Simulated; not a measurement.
# GaP: a line through an energy map

Aim: follow the energy of GaP (P6_3mc, No. 186; 4 atoms in the cell) along one coordinate, shift of P3 along [0 0 1], with the other held at c/a of the conventional cell at fixed volume = 1.434.

Program: an electronic-structure code. Level of theory: DFT PBEsol, scalar-relativistic, plane waves, PAW. These are calculated values, not measurements.

41 further runs of the same task are left out: 41 set aside as unsound or not needed.

### Step 1. The starting structure

Symmetry: P6_3mc, No. 186, hexagonal system. Conventional cell: a = 3.833 Å, b = 3.833 Å, c = 6.318 Å, α = 90.00°, β = 90.00°, γ = 120.00°. Around Ga (site symmetry 3m) lie 4 P at 2.35 to 2.36 Å. Around P (site symmetry 3m) lie 4 Ga at 2.35 to 2.36 Å.

As a file:

```cif
data_structure
_symmetry_space_group_name_H-M 'P 1'
_symmetry_Int_Tables_number 1
_cell_length_a 3.8328
_cell_length_b 3.8328
_cell_length_c 6.3183
_cell_angle_alpha 90.000
_cell_angle_beta 90.000
_cell_angle_gamma 120.000
_cell_volume 80.38
loop_
_atom_site_label
_atom_site_type_symbol
_atom_site_fract_x
_atom_site_fract_y
_atom_site_fract_z
_atom_site_occupancy
Ga1 Ga 0.66667 0.33333 0.50006 1
Ga2 Ga 0.33333 0.66667 0.00006 1
P1 P 0.66667 0.33333 0.87394 1
P2 P 0.33333 0.66667 0.37394 1
```

It goes back to an entry of the Materials Project, which need not be the stable form.

It is the result of an earlier relaxation at this level (volume 20.10 Å³/atom; gap on the mesh: 1.29 eV).

### Step 2. The scan

Atoms count from 1 in the order of the input.

The energy is mapped over a free internal coordinate and the cell.

The axes are (1) shift of P3 along [0 0 1], its symmetry partners moved as symmetry demands (measured in the relaxed cell): 9 values from −0.282 Å; (2) c/a of the conventional cell at fixed volume: 9 values from 1.434 to 1.863.

Nothing else is relaxed (all other coordinates fixed). Energies count from the relaxed crystal. Points are written as (first, second).

### Step 3. Grid point (−0.282 Å, 1.434)

Contents of input.yaml:

```yaml
crystal:
  lattice:
    - [4.0149164268, 0.0, 0.0]
    - [-2.0074582133, 3.4770196197, 0.0]
    - [0.0, 0.0, 5.7581931392]
  atoms:
    - { symbol: Ga, position: [0.6666666667, 0.3333333333, 0.5000601198] }
    - { symbol: Ga, position: [0.3333333333, 0.6666666667, 6.01198e-05] }
    - { symbol: P, position: [0.6666666667, 0.3333333333, 0.8293076733] }
    - { symbol: P, position: [0.3333333333, 0.6666666667, 0.3293076733] }
basis:
  ecutwfc: 420
kpoints:
  mp_grid: { grid: [9, 9, 4] }
hamiltonian:
  xc: pbesol
scf:
  occupations: { method: gaussian, width: 0.05 }
output:
  forces: true
  stress: true
  eigenvalues: true
```

Launch:

```bash
> dft run input.yaml --threads 1 --pin off --max-ram 2048MiB --backend cpu --events-out ev --progress --plain --runs-dir out
```

The program printed, cut to the lines that bear on the results:

```text
Warning: RAYON_NUM_THREADS=1 ignored (pool sized by the plan → 1); use --threads N
[...]
Pseudopotentials: kind: paw
Pseudopotential: Ga, paw, valence charge 13, recommended cutoff 420 eV (normal), Ga.paw
Pseudopotential: P, paw, valence charge 5, recommended cutoff 420 eV (normal), P.paw
Functional definition: PBEsol
[...]
Crystal: 4 atoms, lattice volume = 80.384 Å³
Basis set: ecut = 420 eV, 1555 PW (Γ), exchange–correlation on 54×54×80 points (8 copies of the dense FFT grid, shifted against one another)
Bands: 22, of which v1, the nominal top of the filled ones, is band 18 counted from 1 (17 counted from 0)
Symmetry: 12 space group operations
Space group: P63mc (ITA 186), of the structure as read, at distance tolerance 4.3e-5 Å
k-points: 36 of 324 (time reversal used)
[...]
SCF iter   1: F=—  HF=-8964.696283 eV  |F-HF|=—  |Δ(HF+E_count)|=         —  Δρ=4.07e-3  dr2=1.39e-2  ethr=1.77e-3  ⟨swp⟩=6.8  Hψ=4156  notcnv=0
[...]
SCF iter   7: F=-8964.693029 eV  HF=-8964.693029 eV  |F-HF|=1.93e-8  |Δ(HF+E_count)|=   3.19e-7  Δρ=3.54e-6  dr2=1.20e-8  ethr=2.78e-10  ⟨swp⟩=6.5  Hψ=3378  notcnv=0
[...]
SCF converged after 7 iterations
Free energy (F): -8964.693029 eV
[...]
E sigma→0 (E₀):  -8964.693029 eV
Fermi energy:    7.568344 eV
[...]
--- Forces (eV/Å), atoms counted from 1 ---
  atom   1  Ga    -0.00000000    -0.00000000    -9.40448731
  atom   2  Ga    -0.00000000     0.00000000    -9.40448731
  atom   3  P      0.00000000    -0.00000000     9.40448752
  atom   4  P      0.00000000     0.00000000     9.40448752
[...]
--- Stress (GPa, compression-positive) ---
       -9.976371       0.000000       0.000000
       -0.000000      -9.976371       0.000000
        0.000000       0.000000      67.983078
  P = ⅓ Tr σ = 16.0101 GPa (160.101 kbar)
--- Band table (eV; the first three rows and the last of 36) ---
  k-point 0: bands = ["-8.4206", "-8.4146", "-7.9654", "-7.9654", "-7.8956", "-7.8956", "-7.8079", "-7.8079", "-7.8055", "-7.8055", "-5.6065", "-2.6778", "-0.5061", "5.1456", "5.1456", "6.2016", "7.2852", "7.2852", "7.8442", "8.8782", "10.0672", "10.0672"]
[...]
```

Wall time 3.2 s (1 thread of Intel Xeon 6975P-C (Granite Rapids), shared host); peak memory 0.38 GiB.

On the map this point reads 847 meV/atom.

### Step 4. Point (−0.211 Å, 1.434)

Changes to input.yaml since step 3:

```diff
@@ -8,4 +8,4 @@
     - { symbol: Ga, position: [0.3333333333, 0.6666666667, 6.01198e-05] }
-    - { symbol: P, position: [0.6666666667, 0.3333333333, 0.8293076733] }
-    - { symbol: P, position: [0.3333333333, 0.6666666667, 0.3293076733] }
+    - { symbol: P, position: [0.6666666667, 0.3333333333, 0.840465725] }
+    - { symbol: P, position: [0.3333333333, 0.6666666667, 0.340465725] }
 basis:
```

Launch:

```bash
> dft run input.yaml --threads 1 --pin off --max-ram 2048MiB --backend cpu --events-out ev --progress --plain --runs-dir out
```

The program printed, cut to the lines that bear on the results:

```text
[...]
SCF converged after 7 iterations
Free energy (F): -8965.738323 eV
[...]
E sigma→0 (E₀):  -8965.738323 eV
Fermi energy:    7.482349 eV
[...]
--- Forces (eV/Å), atoms counted from 1 ---
  atom   1  Ga    -0.00000000    -0.00000000    -6.94809808
  atom   2  Ga    -0.00000000     0.00000000    -6.94809808
  atom   3  P      0.00000000    -0.00000000     6.94809715
  atom   4  P      0.00000000     0.00000000     6.94809715
[...]
--- Stress (GPa, compression-positive) ---
       -9.605538      -0.000000       0.000000
       -0.000000      -9.605538       0.000000
        0.000000       0.000000      53.702461
  P = ⅓ Tr σ = 11.4971 GPa (114.971 kbar)
--- Band table (eV; the first three rows and the last of 36) ---
  k-point 0: bands = ["-8.1674", "-8.1439", "-7.7977", "-7.7977", "-7.7289", "-7.7289", "-7.6855", "-7.6855", "-7.6823", "-7.6823", "-5.5887", "-2.6173", "-0.3891", "5.1817", "5.1817", "6.3835", "7.2792", "7.2792", "7.6812", "8.8966", "10.0756", "10.0756"]
[...]
```

Wall time 3 s (1 thread of Intel Xeon 6975P-C (Granite Rapids), shared host); peak memory 0.39 GiB.

Energy on the map's scale: 586 meV/atom.

### Step 5. Grid point (−0.141 Å, 1.434)

Changes to input.yaml since step 4:

```diff
@@ -8,4 +8,4 @@
     - { symbol: Ga, position: [0.3333333333, 0.6666666667, 6.01198e-05] }
-    - { symbol: P, position: [0.6666666667, 0.3333333333, 0.840465725] }
-    - { symbol: P, position: [0.3333333333, 0.6666666667, 0.340465725] }
+    - { symbol: P, position: [0.6666666667, 0.3333333333, 0.8516237767] }
+    - { symbol: P, position: [0.3333333333, 0.6666666667, 0.3516237767] }
 basis:
```

Launch:

```bash
> dft run input.yaml --threads 1 --pin off --max-ram 2048MiB --backend cpu --events-out ev --progress --plain --runs-dir out
```

The program printed, cut to the lines that bear on the results:

```text
Warning: RAYON_NUM_THREADS=1 ignored (pool sized by the plan → 1); use --threads N
[...]
[... 4 set-up lines as earlier in the session ...]
[...]
Crystal: 4 atoms, lattice volume = 80.384 Å³
Basis set: ecut = 420 eV, 1555 PW (Γ), exchange–correlation on 54×54×80 points (8 copies of the dense FFT grid, shifted against one another)
Bands: 22, of which v1, the nominal top of the filled ones, is band 18 counted from 1 (17 counted from 0)
[... 2 set-up lines as earlier in the session ...]
k-points: 36 of 324 (time reversal used)
[...]
SCF iter   1: F=—  HF=-8966.502173 eV  |F-HF|=—  |Δ(HF+E_count)|=         —  Δρ=3.97e-3  dr2=1.49e-2  ethr=1.77e-3  ⟨swp⟩=6.2  Hψ=3892  notcnv=0
[...]
SCF iter   7: F=-8966.498074 eV  HF=-8966.498074 eV  |F-HF|=1.75e-8  |Δ(HF+E_count)|=   4.50e-7  Δρ=3.09e-6  dr2=8.52e-9  ethr=2.78e-10  ⟨swp⟩=6.8  Hψ=3421  notcnv=0
[...]
SCF converged after 7 iterations
Free energy (F): -8966.498074 eV
[...]
E sigma→0 (E₀):  -8966.498074 eV
Entropy (-TS):   -0.000000 eV (-0.000 meV/atom)
Fermi energy:    7.385961 eV
[...]
--- Forces (eV/Å), atoms counted from 1 ---
  atom   1  Ga    -0.00000000    -0.00000000    -4.94497934
  atom   2  Ga    -0.00000000     0.00000000    -4.94497934
  atom   3  P      0.00000000    -0.00000000     4.94497682
  atom   4  P      0.00000000     0.00000000     4.94497682
[...]
--- Stress (GPa, compression-positive) ---
       -9.076140      -0.000000       0.000000
        0.000000      -9.076140       0.000000
        0.000000       0.000000      42.097246
  P = ⅓ Tr σ = 7.9817 GPa (79.817 kbar)
--- Band table (eV; the first three rows and the last of 36) ---
[... band rows left out ...]
[...]
```

Run time: 3 s. Hardware: 1 thread of Intel Xeon 6975P-C (Granite Rapids), shared host; peak memory 0.39 GiB.

On the map this point reads 396 meV/atom.

### Step 6. Point (−0.070 Å, 1.434)

Changes to input.yaml since step 5:

```diff
@@ -8,4 +8,4 @@
     - { symbol: Ga, position: [0.3333333333, 0.6666666667, 6.01198e-05] }
-    - { symbol: P, position: [0.6666666667, 0.3333333333, 0.8516237767] }
-    - { symbol: P, position: [0.3333333333, 0.6666666667, 0.3516237767] }
+    - { symbol: P, position: [0.6666666667, 0.3333333333, 0.8627818285] }
+    - { symbol: P, position: [0.3333333333, 0.6666666667, 0.3627818285] }
 basis:
```

Launch:

```bash
> dft run input.yaml --threads 1 --pin off --max-ram 2048MiB --backend cpu --events-out ev --progress --plain --runs-dir out
```

The program printed, cut to the lines that bear on the results:

```text
[...]
SCF converged after 7 iterations
Free energy (F): -8967.025132 eV
[...]
E sigma→0 (E₀):  -8967.025115 eV
Entropy (-TS):   -0.000034 eV (-0.008 meV/atom)
Fermi energy:    7.280852 eV
[...]
--- Forces (eV/Å), atoms counted from 1 ---
  atom   1  Ga    -0.00000000    -0.00000000    -3.31484387
  atom   2  Ga    -0.00000000     0.00000000    -3.31484387
  atom   3  P      0.00000000    -0.00000000     3.31484076
  atom   4  P      0.00000000     0.00000000     3.31484076
[...]
--- Stress (GPa, compression-positive) ---
       -8.412101      -0.000000       0.000000
       -0.000000      -8.412101       0.000000
        0.000000       0.000000      32.700022
  P = ⅓ Tr σ = 5.2919 GPa (52.919 kbar)
--- Band table (eV; the first three rows and the last of 36) ---
  k-point 0: bands = ["-7.8285", "-7.7482", "-7.5792", "-7.5792", "-7.5351", "-7.5351", "-7.5100", "-7.5100", "-7.4931", "-7.4931", "-5.5559", "-2.5838", "-0.0322", "5.2263", "5.2263", "6.8012", "7.2053", "7.2053", "7.3460", "8.9119", "10.1216", "10.1216"]
[...]
```

Wall time 2.8 s (1 thread of Intel Xeon 6975P-C (Granite Rapids), shared host); peak memory 0.39 GiB.

That is 264 meV/atom from the zero.

### Step 7. Grid point (0.070 Å, 1.434)

Changes to input.yaml since step 6:

```diff
@@ -8,4 +8,4 @@
     - { symbol: Ga, position: [0.3333333333, 0.6666666667, 6.01198e-05] }
-    - { symbol: P, position: [0.6666666667, 0.3333333333, 0.8627818285] }
-    - { symbol: P, position: [0.3333333333, 0.6666666667, 0.3627818285] }
+    - { symbol: P, position: [0.6666666667, 0.3333333333, 0.8850979319] }
+    - { symbol: P, position: [0.3333333333, 0.6666666667, 0.3850979319] }
 basis:
```

Launch:

```bash
> dft run input.yaml --threads 1 --pin off --max-ram 2048MiB --backend cpu --events-out ev --progress --plain --runs-dir out
```

The program printed, cut to the lines that bear on the results:

```text
[...]
SCF converged after 7 iterations
Free energy (F): -8967.550784 eV
[...]
E sigma→0 (E₀):  -8967.550774 eV
Entropy (-TS):   -0.000020 eV (-0.005 meV/atom)
Fermi energy:    7.163084 eV
[...]
--- Forces (eV/Å), atoms counted from 1 ---
  atom   1  Ga     0.00000000    -0.00000000    -0.95971878
  atom   2  Ga    -0.00000000     0.00000000    -0.95971878
  atom   3  P      0.00000000    -0.00000000     0.95971209
  atom   4  P      0.00000000     0.00000000     0.95971209
[...]
--- Stress (GPa, compression-positive) ---
       -6.763614       0.000000       0.000000
       -0.000000      -6.763614       0.000000
        0.000000       0.000000      18.982298
  P = ⅓ Tr σ = 1.8184 GPa (18.184 kbar)
--- Band table (eV; the first three rows and the last of 36) ---
  k-point 0: bands = ["-7.6601", "-7.5413", "-7.4884", "-7.4884", "-7.4664", "-7.4664", "-7.4238", "-7.4238", "-7.3903", "-7.3903", "-5.5199", "-2.6321", "0.4202", "5.2374", "5.2374", "7.0091", "7.0792", "7.0792", "7.2374", "8.9065", "10.1782", "10.1782"]
[...]
```

Run time: 3.1 s. Hardware: 1 thread of Intel Xeon 6975P-C (Granite Rapids), shared host; peak memory 0.39 GiB.

That is 132 meV/atom from the zero.

### Step 8. Grid point (0.141 Å, 1.434)

Changes to input.yaml since step 7:

```diff
@@ -8,4 +8,4 @@
     - { symbol: Ga, position: [0.3333333333, 0.6666666667, 6.01198e-05] }
-    - { symbol: P, position: [0.6666666667, 0.3333333333, 0.8850979319] }
-    - { symbol: P, position: [0.3333333333, 0.6666666667, 0.3850979319] }
+    - { symbol: P, position: [0.6666666667, 0.3333333333, 0.8962559837] }
+    - { symbol: P, position: [0.3333333333, 0.6666666667, 0.3962559837] }
 basis:
```

Launch:

```bash
> dft run input.yaml --threads 1 --pin off --max-ram 2048MiB --backend cpu --events-out ev --progress --plain --runs-dir out
```

The program printed, cut to the lines that bear on the results:

```text
Warning: RAYON_NUM_THREADS=1 ignored (pool sized by the plan → 1); use --threads N
[...]
[... 4 set-up lines as earlier in the session ...]
[...]
Crystal: 4 atoms, lattice volume = 80.384 Å³
Basis set: ecut = 420 eV, 1555 PW (Γ), exchange–correlation on 54×54×80 points (8 copies of the dense FFT grid, shifted against one another)
Bands: 22, of which v1, the nominal top of the filled ones, is band 18 counted from 1 (17 counted from 0)
[... 2 set-up lines as earlier in the session ...]
k-points: 36 of 324 (time reversal used)
[...]
SCF iter   1: F=—  HF=-8967.627206 eV  |F-HF|=—  |Δ(HF+E_count)|=         —  Δρ=3.63e-3  dr2=1.48e-2  ethr=1.77e-3  ⟨swp⟩=6.4  Hψ=4013  notcnv=0
[...]
SCF iter   7: F=-8967.619051 eV  HF=-8967.619051 eV  |F-HF|=1.20e-8  |Δ(HF+E_count)|=   6.24e-7  Δρ=2.88e-6  dr2=5.59e-9  ethr=2.78e-10  ⟨swp⟩=7.0  Hψ=3735  notcnv=0
[...]
SCF converged after 7 iterations
Free energy (F): -8967.619051 eV
[...]
E sigma→0 (E₀):  -8967.618818 eV
Entropy (-TS):   -0.000465 eV (-0.116 meV/atom)
Fermi energy:    7.183046 eV
[...]
--- Forces (eV/Å), atoms counted from 1 ---
  atom   1  Ga     0.00000000    -0.00000000    -0.14944955
  atom   2  Ga    -0.00000000     0.00000000    -0.14944955
  atom   3  P      0.00000000    -0.00000000     0.14944960
  atom   4  P     -0.00000000     0.00000000     0.14944960
[...]
--- Stress (GPa, compression-positive) ---
       -5.852298      -0.000000      -0.000000
       -0.000000      -5.852298       0.000000
       -0.000000       0.000000      14.113953
  P = ⅓ Tr σ = 0.8031 GPa (8.031 kbar)
--- Band table (eV; the first three rows and the last of 36) ---
[... band rows left out ...]
[...]
```

Run time: 2.9 s. Hardware: 1 thread of Intel Xeon 6975P-C (Granite Rapids), shared host; peak memory 0.39 GiB.

Energy on the map's scale: 115 meV/atom.

### Step 9. Grid point (0.211 Å, 1.434)

Changes to input.yaml since step 8:

```diff
@@ -8,4 +8,4 @@
     - { symbol: Ga, position: [0.3333333333, 0.6666666667, 6.01198e-05] }
-    - { symbol: P, position: [0.6666666667, 0.3333333333, 0.8962559837] }
-    - { symbol: P, position: [0.3333333333, 0.6666666667, 0.3962559837] }
+    - { symbol: P, position: [0.6666666667, 0.3333333333, 0.9074140354] }
+    - { symbol: P, position: [0.3333333333, 0.6666666667, 0.4074140354] }
 basis:
```

Launch:

```bash
> dft run input.yaml --threads 1 --pin off --max-ram 2048MiB --backend cpu --events-out ev --progress --plain --runs-dir out
```

The program printed, cut to the lines that bear on the results:

```text
Warning: RAYON_NUM_THREADS=1 ignored (pool sized by the plan → 1); use --threads N
[...]
[... 4 set-up lines as earlier in the session ...]
[...]
Crystal: 4 atoms, lattice volume = 80.384 Å³
Basis set: ecut = 420 eV, 1555 PW (Γ), exchange–correlation on 54×54×80 points (8 copies of the dense FFT grid, shifted against one another)
Bands: 22, of which v1, the nominal top of the filled ones, is band 18 counted from 1 (17 counted from 0)
[... 2 set-up lines as earlier in the session ...]
k-points: 36 of 324 (time reversal used)
[...]
SCF iter   1: F=—  HF=-8967.606288 eV  |F-HF|=—  |Δ(HF+E_count)|=         —  Δρ=3.62e-3  dr2=1.43e-2  ethr=1.77e-3  ⟨swp⟩=6.4  Hψ=4004  notcnv=0
[...]
SCF iter   7: F=-8967.598348 eV  HF=-8967.598348 eV  |F-HF|=1.09e-8  |Δ(HF+E_count)|=   5.54e-7  Δρ=2.86e-6  dr2=5.69e-9  ethr=2.78e-10  ⟨swp⟩=7.0  Hψ=3667  notcnv=0
[...]
SCF converged after 7 iterations
Free energy (F): -8967.598348 eV
[...]
E sigma→0 (E₀):  -8967.598110 eV
Entropy (-TS):   -0.000476 eV (-0.119 meV/atom)
Fermi energy:    7.347711 eV
[...]
--- Forces (eV/Å), atoms counted from 1 ---
  atom   1  Ga     0.00000000    -0.00000000     0.45433428
  atom   2  Ga    -0.00000000     0.00000000     0.45433428
  atom   3  P      0.00000000    -0.00000000    -0.45433462
  atom   4  P     -0.00000000     0.00000000    -0.45433462
[...]
--- Stress (GPa, compression-positive) ---
       -4.916283      -0.000000      -0.000000
       -0.000000      -4.916283       0.000000
       -0.000000       0.000000      10.250634
  P = ⅓ Tr σ = 0.1394 GPa (1.394 kbar)
--- Band table (eV; the first three rows and the last of 36) ---
[... band rows left out ...]
[...]
```

Wall time 3 s (1 thread of Intel Xeon 6975P-C (Granite Rapids), shared host); peak memory 0.39 GiB.

That is 121 meV/atom from the zero.

### Step 10. The run at (0.282 Å, 1.434)

Changes to input.yaml since step 9:

```diff
@@ -8,4 +8,4 @@
     - { symbol: Ga, position: [0.3333333333, 0.6666666667, 6.01198e-05] }
-    - { symbol: P, position: [0.6666666667, 0.3333333333, 0.9074140354] }
-    - { symbol: P, position: [0.3333333333, 0.6666666667, 0.4074140354] }
+    - { symbol: P, position: [0.6666666667, 0.3333333333, 0.9185720871] }
+    - { symbol: P, position: [0.3333333333, 0.6666666667, 0.4185720871] }
 basis:
```

Launch:

```bash
> dft run input.yaml --threads 1 --pin off --max-ram 2048MiB --backend cpu --events-out ev --progress --plain --runs-dir out
```

The program printed, cut to the lines that bear on the results:

```text
[...]
SCF converged after 7 iterations
Free energy (F): -8967.510293 eV
[...]
E sigma→0 (E₀):  -8967.510055 eV
Entropy (-TS):   -0.000476 eV (-0.119 meV/atom)
Fermi energy:    7.483479 eV
[...]
--- Forces (eV/Å), atoms counted from 1 ---
  atom   1  Ga     0.00000000    -0.00000000     0.88135288
  atom   2  Ga    -0.00000000     0.00000000     0.88135288
  atom   3  P      0.00000000    -0.00000000    -0.88135574
  atom   4  P     -0.00000000     0.00000000    -0.88135574
[...]
--- Stress (GPa, compression-positive) ---
       -3.997173      -0.000000      -0.000000
       -0.000000      -3.997173       0.000000
       -0.000000       0.000000       7.209087
  P = ⅓ Tr σ = -0.2618 GPa (-2.618 kbar)
--- Band table (eV; the first three rows and the last of 36) ---
  k-point 0: bands = ["-7.6203", "-7.5008", "-7.5008", "-7.4913", "-7.4913", "-7.4858", "-7.4247", "-7.4247", "-7.3867", "-7.3867", "-5.4608", "-2.7565", "1.1045", "5.2109", "5.2109", "6.5361", "6.8651", "6.8651", "7.8046", "8.8774", "10.2404", "10.2404"]
[...]
```

It took 2.8 s on 1 thread of Intel Xeon 6975P-C (Granite Rapids), shared host; peak memory 0.39 GiB.

That is 143 meV/atom from the zero.

### Step 11. The line in numbers

| shift of P3 along [0 0 1], its symmetry partners moved as symmetry demands (measured in the relaxed cell) (Å) | step | energy (meV/atom) | slope (meV/atom per Å) | pressure (GPa) | band gap on the k-mesh (eV) | largest force on an atom (eV/Å) |
| --- | --- | --- | --- | --- | --- | --- |
| −0.282 | 3 | 847 | −4285 | 16.0 | 0.56 | 9.4 |
| −0.211 | 4 | 586 | −3166 | 11.5 | 0.40 | 6.9 |
| −0.141 | 5 | 396 | −2253 | 8.0 | 0.26 | 4.9 |
| −0.070 | 6 | 264 | −1510 | 5.3 | 0.14 | 3.3 |
| 0.000 | – | 179 | −910 | 3.3 | 0.03 | 2.0 |
| 0.070 | 7 | 132 | −437 | 1.8 | 0.16 | 1.0 |
| 0.141 | 8 | 115 | −68 | 0.8 | 0.04 | 0.1 |
| 0.211 | 9 | 121 | 207 | 0.1 | 0.00 | 0.5 |
| 0.282 | 10 | 143 | 402 | −0.3 | 0.00 | 0.9 |

Energies count from the relaxed crystal. Rows without a step come from runs not printed here or follow by symmetry. Slopes come from the forces (and the stress, where the cell changes), not from differences of energies.

**Reading.** Along the line the energy is lowest at 0.141 Å, 115 meV/atom from the zero. A fit to energies and slopes at the lowest point and its two neighbours puts the minimum at 0.1572 Å, with a curvature of about 4100 meV/atom per Å². The highest point computed, at −0.282 Å, lies 732 meV/atom above the lowest. The gap on the mesh reads zero on part of the line; semilocal functionals close small gaps early. This is one cut through a surface in two coordinates; the map's lowest point lies off it. A rigid map gives upper bounds: relaxing the other coordinates can only lower a point. The gap on the mesh closes on part of the grid.
